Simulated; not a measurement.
# CH4As (doublet): SPW92, PBE, r2SCAN, PBE0, B3LYP over vertical spin and charge gaps and displaced geometries, cc-pVDZ

Aim: run CH4As (doublet) with these functionals over vertical spin and charge gaps and displaced geometries, and hold them against the top wave-function level at the same points.

Method: cc-pVDZ, all electrons in the functionals; program: unnamed code, Gaussian basis.

The runs, in order: SPW92, PBE, r2SCAN, PBE0, B3LYP, at charge 0, doublet; charge 0, quartet; charge 1, singlet; charge 1, triplet; displaced geometry v1; displaced geometry v2 (not every functional at every point).

19 further runs of the same task are left out: 1 for a known fault of the program, 7 that didn't finish, 11 set aside as unsound or not needed.

## Step 1: What is computed

The geometry is a PBE0/def2-TZVP stationary point (not a proven minimum). No spin-orbit coupling is included. The filled d shell of As may be among the frozen orbitals whatever the setting's name suggests; the logs give the count.

6 atoms, charge 0, spin multiplicity 2.

Atoms are counted from 1 here; the program's logs count them from 0.

Bond lengths: C1–As2 1.967 Å, C1–H3 1.091 Å, C1–H4 1.090 Å, C1–H5 1.091 Å, As2–H6 1.530 Å. Angles: As2–C1–H3 110.4°, As2–C1–H4 109.1°, As2–C1–H5 110.4°, H3–C1–H4 109.2°, H3–C1–H5 108.6°, H4–C1–H5 109.2°, C1–As2–H6 94.2°.

No dispersion term is added. B3LYP takes the VWN-RPA correlation.

The geometry shown and the zero of energy belong to the point charge 0, doublet. The yardstick, UCCSDT(Q), and other wave-function levels (R restricted, U unrestricted, valence and pair active spaces) come from earlier runs.

## Step 2: SPW92, charge 0, doublet

The input, in.yaml:

```yaml
crystal:
  periodic: [false, false, false]
  atoms:
    - {symbol: C, position_ang: [0.000000, -0.031759, 1.630734]}
    - {symbol: As, position_ang: [0.000000, 0.026825, -0.335621]}
    - {symbol: H, position_ang: [-0.886340, -0.553826, 1.995085]}
    - {symbol: H, position_ang: [0.000000, 0.987067, 2.017353]}
    - {symbol: H, position_ang: [0.886340, -0.553826, 1.995085]}
    - {symbol: H, position_ang: [0.000000, -1.494918, -0.492322]}
basis:
  gaussian: {orbitals: cc-pVDZ}
magnetization: {spin_polarized: true, initial_magnetization: 1}
hamiltonian: {xc: {name: SPW92}}
```

Command:

```
> dft run in.yaml --threads 1 --pin off --events-out ev --progress --plain --max-ram 2393MiB
```

The program printed, shortened:

```text
Functional definition: SPW92
  name "SPW92"
  cite "Dirac, Proc. Camb. Phil. Soc. 26, 376 (1930) doi:10.1017/S0305004100016108"
  cite "Slater, Phys. Rev. 81, 385 (1951) doi:10.1103/PhysRev.81.385"
  cite "Perdew & Wang, Phys. Rev. B 45, 13244 (1992) doi:10.1103/PhysRevB.45.13244"
[...]
779 factors; their error is unknown
[...]
mean field -61841.19075697 eV, -2272.6218428541 hartree, gradient 2.4e-5 eV, S^2 0.751363; 0 other end points of the search recorded, 0 dependent functions left out
reference -61841.19078133 eV, -2272.6218437494 hartree; 22, 21 occupied and 39, 40 virtual orbitals, 779 factors
Total energy: -61841.19078133 eV, -2272.6218437494 hartree
```

It took 1.5 s on 1 thread of Arm Neoverse N1, shared host.

From the report: ⟨S²⟩ of the determinant 0.751 (pure doublet: 0.75).

## Step 3: SPW92, charge 1, singlet

in.yaml, as its differences from that of step 2:

```diff
@@ -11,3 +11,4 @@
   gaussian: {orbitals: cc-pVDZ}
-magnetization: {spin_polarized: true, initial_magnetization: 1}
+total_charge: 1
+magnetization: {spin_polarized: true, initial_magnetization: 0}
 hamiltonian: {xc: {name: SPW92}}
```

Launched as before.

The program printed, shortened:

```text
Functional definition: SPW92
  name "SPW92"
  cite "Dirac, Proc. Camb. Phil. Soc. 26, 376 (1930) doi:10.1017/S0305004100016108"
  cite "Slater, Phys. Rev. 81, 385 (1951) doi:10.1103/PhysRev.81.385"
  cite "Perdew & Wang, Phys. Rev. B 45, 13244 (1992) doi:10.1103/PhysRevB.45.13244"
[...]
779 factors; their error is unknown
[...]
mean field -61832.60557441 eV, -2272.3063432141 hartree, gradient 1.3e-5 eV, S^2 0.000000; 1 other end points of the search recorded, 0 dependent functions left out
reference -61832.60559938 eV, -2272.3063441317 hartree; 21, 21 occupied and 40, 40 virtual orbitals, 779 factors
Total energy: -61832.60559938 eV, -2272.3063441317 hartree
```

It took 1.7 s on 1 thread of Arm Neoverse N1, shared host.

From the report: ⟨S²⟩ of the determinant 0.000 (pure singlet: 0.00).

From charge 0, doublet: +828.3 kJ/mol.

## Step 4: SPW92, displaced geometry v2

The input, in.yaml:

```yaml
crystal:
  periodic: [false, false, false]
  atoms:
    - {symbol: C, position_ang: [0.137750, -0.035553, 1.622498]}
    - {symbol: As, position_ang: [-0.027124, 0.031405, -0.332263]}
    - {symbol: H, position_ang: [-0.836844, -0.581670, 1.990263]}
    - {symbol: H, position_ang: [0.132605, 0.903953, 2.030745]}
    - {symbol: H, position_ang: [0.915886, -0.656073, 1.905594]}
    - {symbol: H, position_ang: [0.163076, -1.576902, -0.562847]}
basis:
  gaussian: {orbitals: cc-pVDZ}
magnetization: {spin_polarized: true, initial_magnetization: 1}
hamiltonian: {xc: {name: SPW92}}
```

Same command.

The program printed, shortened:

```text
Functional definition: SPW92
  name "SPW92"
  cite "Dirac, Proc. Camb. Phil. Soc. 26, 376 (1930) doi:10.1017/S0305004100016108"
  cite "Slater, Phys. Rev. 81, 385 (1951) doi:10.1103/PhysRev.81.385"
  cite "Perdew & Wang, Phys. Rev. B 45, 13244 (1992) doi:10.1103/PhysRevB.45.13244"
[...]
779 factors; their error is unknown
[...]
mean field -61840.83251442 eV, -2272.6086776831 hartree, gradient 2.7e-5 eV, S^2 0.751488; 0 other end points of the search recorded, 0 dependent functions left out
reference -61840.83253899 eV, -2272.6086785861 hartree; 22, 21 occupied and 39, 40 virtual orbitals, 779 factors
Total energy: -61840.83253899 eV, -2272.6086785861 hartree
```

Wall time 1.5 s (1 thread of Arm Neoverse N1, shared host).

From the report: ⟨S²⟩ of the determinant 0.751 (pure doublet: 0.75).

From charge 0, doublet: +34.6 kJ/mol.

## Step 5: PBE, charge 0, doublet

The input, in.yaml:

```yaml
crystal:
  periodic: [false, false, false]
  atoms:
    - {symbol: C, position_ang: [0.000000, -0.031759, 1.630734]}
    - {symbol: As, position_ang: [0.000000, 0.026825, -0.335621]}
    - {symbol: H, position_ang: [-0.886340, -0.553826, 1.995085]}
    - {symbol: H, position_ang: [0.000000, 0.987067, 2.017353]}
    - {symbol: H, position_ang: [0.886340, -0.553826, 1.995085]}
    - {symbol: H, position_ang: [0.000000, -1.494918, -0.492322]}
basis:
  gaussian: {orbitals: cc-pVDZ}
magnetization: {spin_polarized: true, initial_magnetization: 1}
hamiltonian: {xc: {name: PBE}}
output: {orbitals: {seedname: orbitals}}
```

The command is unchanged.

The program printed, shortened:

```text
Functional definition: PBE
  name "PBE"
  cite "Perdew, Burke & Ernzerhof, Phys. Rev. Lett. 77, 3865 (1996) doi:10.1103/PhysRevLett.77.3865"
  parent pbe
[...]
779 factors; their error is unknown
[...]
mean field -61931.01354487 eV, -2275.9227694254 hartree, gradient 3.1e-5 eV, S^2 0.752725; 0 other end points of the search recorded, 0 dependent functions left out
reference -61931.01357136 eV, -2275.9227703987 hartree; 22, 21 occupied and 39, 40 virtual orbitals, 779 factors
Total energy: -61931.01357136 eV, -2275.9227703987 hartree
```

Run time: 2.8 s. Hardware: 1 thread of Arm Neoverse N1, shared host.

From the report: ⟨S²⟩ of the determinant 0.753 (pure doublet: 0.75).

## Step 6: PBE, charge 0, quartet

in.yaml, as its differences from that of step 5:

```diff
@@ -11,3 +11,3 @@
   gaussian: {orbitals: cc-pVDZ}
-magnetization: {spin_polarized: true, initial_magnetization: 1}
+magnetization: {spin_polarized: true, initial_magnetization: 3}
 hamiltonian: {xc: {name: PBE}}
```

Same command.

The program printed, shortened:

```text
Functional definition: PBE
  name "PBE"
  cite "Perdew, Burke & Ernzerhof, Phys. Rev. Lett. 77, 3865 (1996) doi:10.1103/PhysRevLett.77.3865"
  parent pbe
[...]
779 factors; their error is unknown
[...]
mean field -61925.24930008 eV, -2275.7109373363 hartree, gradient 1.8e-5 eV, S^2 3.752163; 4 other end points of the search recorded, 0 dependent functions left out
reference -61925.24932802 eV, -2275.7109383632 hartree; 23, 20 occupied and 38, 41 virtual orbitals, 779 factors
Total energy: -61925.24932802 eV, -2275.7109383632 hartree
```

Wall time 8 s (1 thread of Arm Neoverse N1, shared host).

From the report: ⟨S²⟩ of the determinant 3.752 (pure quartet: 3.75).

From charge 0, doublet: +556.2 kJ/mol.

## Step 7: PBE, charge 1, singlet

in.yaml, as its differences from that of step 6:

```diff
@@ -11,3 +11,4 @@
   gaussian: {orbitals: cc-pVDZ}
-magnetization: {spin_polarized: true, initial_magnetization: 3}
+total_charge: 1
+magnetization: {spin_polarized: true, initial_magnetization: 0}
 hamiltonian: {xc: {name: PBE}}
```

Same command.

The program printed, shortened:

```text
Functional definition: PBE
  name "PBE"
  cite "Perdew, Burke & Ernzerhof, Phys. Rev. Lett. 77, 3865 (1996) doi:10.1103/PhysRevLett.77.3865"
  parent pbe
[...]
779 factors; their error is unknown
[...]
mean field -61922.48834539 eV, -2275.6094741229 hartree, gradient 6.2e-6 eV, S^2 0.000000; 1 other end points of the search recorded, 0 dependent functions left out
reference -61922.48837219 eV, -2275.6094751078 hartree; 21, 21 occupied and 40, 40 virtual orbitals, 779 factors
Total energy: -61922.48837219 eV, -2275.6094751078 hartree
```

Run time: 3.5 s. Hardware: 1 thread of Arm Neoverse N1, shared host.

From the report: ⟨S²⟩ of the determinant 0.000 (pure singlet: 0.00).

From charge 0, doublet: +822.6 kJ/mol.

## Step 8: PBE, charge 1, triplet

in.yaml, as its differences from that of step 7:

```diff
@@ -12,3 +12,3 @@
 total_charge: 1
-magnetization: {spin_polarized: true, initial_magnetization: 0}
+magnetization: {spin_polarized: true, initial_magnetization: 2}
 hamiltonian: {xc: {name: PBE}}
```

The command is unchanged.

The program printed, shortened:

```text
Functional definition: PBE
  name "PBE"
  cite "Perdew, Burke & Ernzerhof, Phys. Rev. Lett. 77, 3865 (1996) doi:10.1103/PhysRevLett.77.3865"
  parent pbe
[...]
779 factors; their error is unknown
[...]
mean field -61921.13754199 eV, -2275.5598330135 hartree, gradient 4.9e-5 eV, S^2 2.001793; 1 other end points of the search recorded, 0 dependent functions left out
reference -61921.13757012 eV, -2275.5598340475 hartree; 22, 20 occupied and 39, 41 virtual orbitals, 779 factors
Total energy: -61921.13757012 eV, -2275.5598340475 hartree
```

It took 4.3 s on 1 thread of Arm Neoverse N1, shared host.

From the report: ⟨S²⟩ of the determinant 2.002 (pure triplet: 2.00).

From charge 0, doublet: +952.9 kJ/mol.

## Step 9: PBE, displaced geometry v1

The input, in.yaml:

```yaml
crystal:
  periodic: [false, false, false]
  atoms:
    - {symbol: C, position_ang: [0.002247, -0.018503, 1.642042]}
    - {symbol: As, position_ang: [0.001414, 0.023939, -0.335466]}
    - {symbol: H, position_ang: [-0.836962, -0.497402, 1.952626]}
    - {symbol: H, position_ang: [-0.053399, 0.980676, 2.004697]}
    - {symbol: H, position_ang: [0.790557, -0.544037, 1.930939]}
    - {symbol: H, position_ang: [-0.032073, -1.498148, -0.519283]}
basis:
  gaussian: {orbitals: cc-pVDZ}
magnetization: {spin_polarized: true, initial_magnetization: 1}
hamiltonian: {xc: {name: PBE}}
output: {orbitals: {seedname: orbitals}}
```

Launched as before.

The program printed, shortened:

```text
Functional definition: PBE
  name "PBE"
  cite "Perdew, Burke & Ernzerhof, Phys. Rev. Lett. 77, 3865 (1996) doi:10.1103/PhysRevLett.77.3865"
  parent pbe
[...]
779 factors; their error is unknown
[...]
mean field -61930.52484281 eV, -2275.9048099560 hartree, gradient 1.5e-5 eV, S^2 0.752749; 0 other end points of the search recorded, 0 dependent functions left out
reference -61930.52486929 eV, -2275.9048109289 hartree; 22, 21 occupied and 39, 40 virtual orbitals, 779 factors
Total energy: -61930.52486929 eV, -2275.9048109289 hartree
```

It took 2.8 s on 1 thread of Arm Neoverse N1, shared host.

From the report: ⟨S²⟩ of the determinant 0.753 (pure doublet: 0.75).

From charge 0, doublet: +47.2 kJ/mol.

## Step 10: PBE, displaced geometry v2

The input, in.yaml:

```yaml
crystal:
  periodic: [false, false, false]
  atoms:
    - {symbol: C, position_ang: [0.137750, -0.035553, 1.622498]}
    - {symbol: As, position_ang: [-0.027124, 0.031405, -0.332263]}
    - {symbol: H, position_ang: [-0.836844, -0.581670, 1.990263]}
    - {symbol: H, position_ang: [0.132605, 0.903953, 2.030745]}
    - {symbol: H, position_ang: [0.915886, -0.656073, 1.905594]}
    - {symbol: H, position_ang: [0.163076, -1.576902, -0.562847]}
basis:
  gaussian: {orbitals: cc-pVDZ}
magnetization: {spin_polarized: true, initial_magnetization: 1}
hamiltonian: {xc: {name: PBE}}
output: {orbitals: {seedname: orbitals}}
```

The command is unchanged.

The program printed, shortened:

```text
Functional definition: PBE
  name "PBE"
  cite "Perdew, Burke & Ernzerhof, Phys. Rev. Lett. 77, 3865 (1996) doi:10.1103/PhysRevLett.77.3865"
  parent pbe
[...]
779 factors; their error is unknown
[...]
mean field -61930.66403010 eV, -2275.9099249944 hartree, gradient 2.4e-5 eV, S^2 0.752898; 0 other end points of the search recorded, 0 dependent functions left out
reference -61930.66405675 eV, -2275.9099259737 hartree; 22, 21 occupied and 39, 40 virtual orbitals, 779 factors
Total energy: -61930.66405675 eV, -2275.9099259737 hartree
```

Run time: 2.8 s. Hardware: 1 thread of Arm Neoverse N1, shared host.

From the report: ⟨S²⟩ of the determinant 0.753 (pure doublet: 0.75).

From charge 0, doublet: +33.7 kJ/mol.

## Step 11: r2SCAN, charge 0, doublet

The input, in.yaml:

```yaml
crystal:
  periodic: [false, false, false]
  atoms:
    - {symbol: C, position_ang: [0.000000, -0.031759, 1.630734]}
    - {symbol: As, position_ang: [0.000000, 0.026825, -0.335621]}
    - {symbol: H, position_ang: [-0.886340, -0.553826, 1.995085]}
    - {symbol: H, position_ang: [0.000000, 0.987067, 2.017353]}
    - {symbol: H, position_ang: [0.886340, -0.553826, 1.995085]}
    - {symbol: H, position_ang: [0.000000, -1.494918, -0.492322]}
basis:
  gaussian: {orbitals: cc-pVDZ}
magnetization: {spin_polarized: true, initial_magnetization: 1}
hamiltonian: {xc: {name: r2SCAN}}
output: {forces: true}
```

Launched as before.

The program printed:

```text
Functional definition: r2SCAN
  name "r2SCAN"
  cite "Furness, Kaplan, Ning, Perdew & Sun, J. Phys. Chem. Lett. 11, 8208 (2020) doi:10.1021/acs.jpclett.0c02405"
  cite "Furness, Kaplan, Ning, Perdew & Sun, J. Phys. Chem. Lett. 11, 9248 (2020) doi:10.1021/acs.jpclett.0c03077"
  parent r2scan
  parameter k0 = 0.174
  parameter k1 = 0.065
  parameter a1 = 4.9479
  exchange = r2scan_x(k0 = k0, k1 = k1, a1 = a1)
  correlation = r2scan_c
779 factors; their error is unknown
mean field evaluation 1: about -61935.9255 eV, gradient 3.2e1 eV
mean field evaluation 2: about -61928.6215 eV, gradient 4.5e1 eV
mean field evaluation 4: about -61940.9211 eV, gradient 1.2e0 eV
mean field evaluation 8: about -61940.9142 eV, gradient 8.0e-2 eV
mean field evaluation 16: about -61940.9143 eV, gradient 3.4e-5 eV
mean field -61940.91425902 eV, -2276.2866139593 hartree, gradient 3.4e-5 eV, S^2 0.755329; 0 other end points of the search recorded, 0 dependent functions left out
the calculation of the forces begins
reference -61940.91426756 eV, -2276.2866142733 hartree; 22, 21 occupied and 39, 40 virtual orbitals, 779 factors
Total energy: -61940.91426756 eV, -2276.2866142733 hartree
Atom 0 at     0.000000    -0.031759     1.630734 Å, force    -0.000000    -0.001073    -0.198745 eV/Å
Atom 1 at     0.000000     0.026825    -0.335621 Å, force    -0.000000     0.117769    -0.176715 eV/Å
Atom 2 at    -0.886340    -0.553826     1.995085 Å, force    -0.270725    -0.166070     0.124743 eV/Å
Atom 3 at     0.000000     0.987067     2.017353 Å, force    -0.000000     0.310082     0.118105 eV/Å
Atom 4 at     0.886340    -0.553826     1.995085 Å, force     0.270725    -0.166070     0.124743 eV/Å
Atom 5 at     0.000000    -1.494918    -0.492322 Å, force    -0.000000    -0.094637     0.007870 eV/Å
Dipole moment:     0.000000    -0.067646     0.219851 e Å
```

Wall time 9.5 s (1 thread of Arm Neoverse N1, shared host).

From the report: ⟨S²⟩ of the determinant 0.755 (pure doublet: 0.75).

## Step 12: r2SCAN, charge 0, quartet

in.yaml, as its differences from that of step 11:

```diff
@@ -11,3 +11,3 @@
   gaussian: {orbitals: cc-pVDZ}
-magnetization: {spin_polarized: true, initial_magnetization: 1}
+magnetization: {spin_polarized: true, initial_magnetization: 3}
 hamiltonian: {xc: {name: r2SCAN}}
```

The command is unchanged.

The program printed:

```text
Functional definition: r2SCAN
  name "r2SCAN"
  cite "Furness, Kaplan, Ning, Perdew & Sun, J. Phys. Chem. Lett. 11, 8208 (2020) doi:10.1021/acs.jpclett.0c02405"
  cite "Furness, Kaplan, Ning, Perdew & Sun, J. Phys. Chem. Lett. 11, 9248 (2020) doi:10.1021/acs.jpclett.0c03077"
  parent r2scan
  parameter k0 = 0.174
  parameter k1 = 0.065
  parameter a1 = 4.9479
  exchange = r2scan_x(k0 = k0, k1 = k1, a1 = a1)
  correlation = r2scan_c
779 factors; their error is unknown
mean field evaluation 1: about -61928.4653 eV, gradient 3.5e1 eV
mean field evaluation 2: about -61909.7100 eV, gradient 5.8e1 eV
mean field evaluation 4: about -61934.9803 eV, gradient 4.2e0 eV
mean field evaluation 8: about -61935.1512 eV, gradient 1.4e-1 eV
mean field evaluation 16: about -61935.1325 eV, gradient 2.0e-3 eV
mean field evaluation 32: about -61934.5641 eV, gradient 3.5e0 eV
mean field -61935.13250785 eV, -2276.0741385230 hartree, gradient 1.0e-5 eV, S^2 3.754671; 3 other end points of the search recorded, 0 dependent functions left out
the calculation of the forces begins
reference -61935.13251732 eV, -2276.0741388710 hartree; 23, 20 occupied and 38, 41 virtual orbitals, 779 factors
Total energy: -61935.13251732 eV, -2276.0741388710 hartree
Atom 0 at     0.000000    -0.031759     1.630734 Å, force    -0.000000     0.372740     0.978124 eV/Å
Atom 1 at     0.000000     0.026825    -0.335621 Å, force     0.000000     2.761242    -0.921188 eV/Å
Atom 2 at    -0.886340    -0.553826     1.995085 Å, force    -0.600680    -0.335881    -0.099469 eV/Å
Atom 3 at     0.000000     0.987067     2.017353 Å, force    -0.000000     0.280562     0.167242 eV/Å
Atom 4 at     0.886340    -0.553826     1.995085 Å, force     0.600680    -0.335881    -0.099469 eV/Å
Atom 5 at     0.000000    -1.494918    -0.492322 Å, force    -0.000000    -2.742782    -0.025240 eV/Å
Dipole moment:     0.000000     0.074368     0.175603 e Å
```

It took 17 s on 1 thread of Arm Neoverse N1, shared host.

From the report: ⟨S²⟩ of the determinant 3.755 (pure quartet: 3.75).

From charge 0, doublet: +557.9 kJ/mol.

[end of part 1 of 3]
